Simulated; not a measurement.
# Be3P2: one candidate structure, part 3 of 3

Aim: relax Be3P2 from this start, structure listed in a database for this formula (Ia-3, No. 206), and see where it ends.

DFT PBE, scalar-relativistic, plane waves, PAW. Earlier steps stand in the parts before.

**4. A further run, with the input changed**

File input.yaml:

```yaml
crystal:
  lattice:
    - [-5.0963664701, 5.0963664701, 5.0963664701]
    - [5.0963664701, -5.0963664701, 5.0963664701]
    - [5.0963664701, 5.0963664701, -5.0963664701]
  atoms:
    - { symbol: Be, position: [0.9913000487, 0.7471154006, 0.9960601511] }
    - { symbol: Be, position: [0.2510552495, 0.9952398976, 0.5039398489] }
    - { symbol: Be, position: [0.5039398489, 0.2510552495, 0.9952398976] }
    - { symbol: Be, position: [0.5086999513, 0.5047601024, 0.7558153519] }
    - { symbol: Be, position: [0.7510552495, 0.2471154006, 0.2558153519] }
    - { symbol: Be, position: [0.5047601024, 0.7558153519, 0.5086999513] }
    - { symbol: Be, position: [0.0047601024, 0.4960601511, 0.7489447505] }
    - { symbol: Be, position: [0.2558153519, 0.7510552495, 0.2471154006] }
    - { symbol: Be, position: [0.9952398976, 0.5039398489, 0.2510552495] }
    - { symbol: Be, position: [0.2441846481, 0.4913000487, 0.4952398976] }
    - { symbol: Be, position: [0.4960601511, 0.7489447505, 0.0047601024] }
    - { symbol: Be, position: [0.2471154006, 0.2558153519, 0.7510552495] }
    - { symbol: Be, position: [0.4913000487, 0.4952398976, 0.2441846481] }
    - { symbol: Be, position: [0.7558153519, 0.5086999513, 0.5047601024] }
    - { symbol: Be, position: [0.9960601511, 0.9913000487, 0.7471154006] }
    - { symbol: Be, position: [0.0039398489, 0.0086999513, 0.2528845994] }
    - { symbol: Be, position: [0.0086999513, 0.2528845994, 0.0039398489] }
    - { symbol: Be, position: [0.7471154006, 0.9960601511, 0.9913000487] }
    - { symbol: Be, position: [0.2489447505, 0.7528845994, 0.7441846481] }
    - { symbol: Be, position: [0.7528845994, 0.7441846481, 0.2489447505] }
    - { symbol: Be, position: [0.7441846481, 0.2489447505, 0.7528845994] }
    - { symbol: Be, position: [0.4952398976, 0.2441846481, 0.4913000487] }
    - { symbol: Be, position: [0.7489447505, 0.0047601024, 0.4960601511] }
    - { symbol: Be, position: [0.2528845994, 0.0039398489, 0.0086999513] }
    - { symbol: P, position: [0.5055884637, 0.2555884637, 0.25] }
    - { symbol: P, position: [0.0055884637, 0.7555884637, 0.25] }
    - { symbol: P, position: [0.75, 0.4944115363, 0.7444115363] }
    - { symbol: P, position: [0.4944115363, 0.7444115363, 0.75] }
    - { symbol: P, position: [0.7444115363, 0.75, 0.4944115363] }
    - { symbol: P, position: [0.75, 0.9944115363, 0.2444115363] }
    - { symbol: P, position: [0.2444115363, 0.75, 0.9944115363] }
    - { symbol: P, position: [0.25, 0.5055884637, 0.2555884637] }
    - { symbol: P, position: [0.7555884637, 0.25, 0.0055884637] }
    - { symbol: P, position: [0.5, 0.0, 0.5] }
    - { symbol: P, position: [0.25, 0.0055884637, 0.7555884637] }
    - { symbol: P, position: [0.0, 0.5, 0.5] }
    - { symbol: P, position: [0.2555884637, 0.25, 0.5055884637] }
    - { symbol: P, position: [0.9944115363, 0.2444115363, 0.75] }
    - { symbol: P, position: [0.5, 0.5, 0.0] }
    - { symbol: P, position: [0.0, 0.0, 0.0] }
basis:
  ecutwfc: 420
kpoints:
  mp_grid: { grid: [4, 4, 4] }
hamiltonian:
  xc: pbe
scf:
  occupations: { method: gaussian, width: 0.02 }
  max_iter: 50
output:
  forces: true
  eigenvalues: true
  stress: true
total_charge: 10
```

Launch:

```
dft run input.yaml --threads 1 --pin off --max-ram 2560MiB --backend cpu --events-out ev --progress --plain --runs-dir out
```

The program printed, cut to the lines that bear on the results:

```text
Warning: RAYON_NUM_THREADS=1 ignored (pool sized by the plan → 1); use --threads N
[...]
Pseudopotentials: kind: paw
Pseudopotential: Be, paw, valence charge 2, recommended cutoff 420 eV (normal), Be.paw
Pseudopotential: P, paw, valence charge 5, recommended cutoff 420 eV (normal), P.paw
Functional definition: PBE
[...]
Crystal: 40 atoms, lattice volume = 529.471 Å³
[...]
  atom   5  Be    -0.18482973    -0.14526146    -0.00595099
  atom   6  Be    -0.14526146     0.00595099    -0.18482973
  atom   7  Be     0.14526146     0.00595099    -0.18482973
  atom   8  Be    -0.00595099    -0.18482973    -0.14526146
[...]
--- Stress (GPa, compression-positive) ---
       10.516111       0.000000       0.000000
        0.000000      10.516111      -0.000000
       -0.000000      -0.000000      10.516111
  P = ⅓ Tr σ = 10.5161 GPa (105.161 kbar)
--- Band table (eV; the first three rows and the last of 8) ---
[...]
```

Wall time 57 s (1 thread of Arm Neoverse V1, shared host); peak memory 0.96 GiB.

**5. A look at that input**

This run ends as converged. Convergence says nothing about whether the input makes sense.

In the input, total_charge is 10. With this charge the calculation describes a differently charged system.

To undo it: delete total_charge (the default then holds).

| run | ending | energy change | pressure (GPa) | gap (eV) | force (eV/Å) | cycles | time |
| --- | --- | --- | --- | --- | --- | --- | --- |
| step 3 | converged | - | 0.0 | 0.89 | 0.01 | - | 2.8 min |
| altered | converged | not comparable | 10.5 | 0.00 | 0.59 | 8 | 57 s |

After a change of charge the difference of the totals has no physical meaning; the pressure goes from 0.0 to 10.5 GPa, the Fermi level moves into a band, so no gap parts filled from empty levels (it was 0.89 eV) and the largest force goes from 0.01 to 0.59 eV/Å. A charged periodic cell is neutralised by a uniform background, so its energy and pressure also depend on the cell's size.

**6. Results**

The summary covers parts 1 to 3.

Formation energies count from the elements, computed with the same settings in runs not shown here.

```
                          quantity                                                                         value
               cell (conventional)  a = 10.193 Å, b = 10.193 Å, c = 10.193 Å, α = 90.00°, β = 90.00°, γ = 90.00°
                       space group                                                                Ia-3 (No. 206)
                            volume                                                                 13.24 Å³/atom
                   gap on the mesh                                                                       0.89 eV
formation energy from the elements                                                                -0.251 eV/atom
```

What this shows: The space group stayed Ia-3, and from the first guess the volume stayed at 13.24 Å³/atom. With -0.25 eV/atom it lies under the elements, which doesn't yet make it stable against other compounds of them.

These are semilocal Kohn-Sham gaps, which aren't the measured quantity. Such gaps usually fall short of the measured ones.
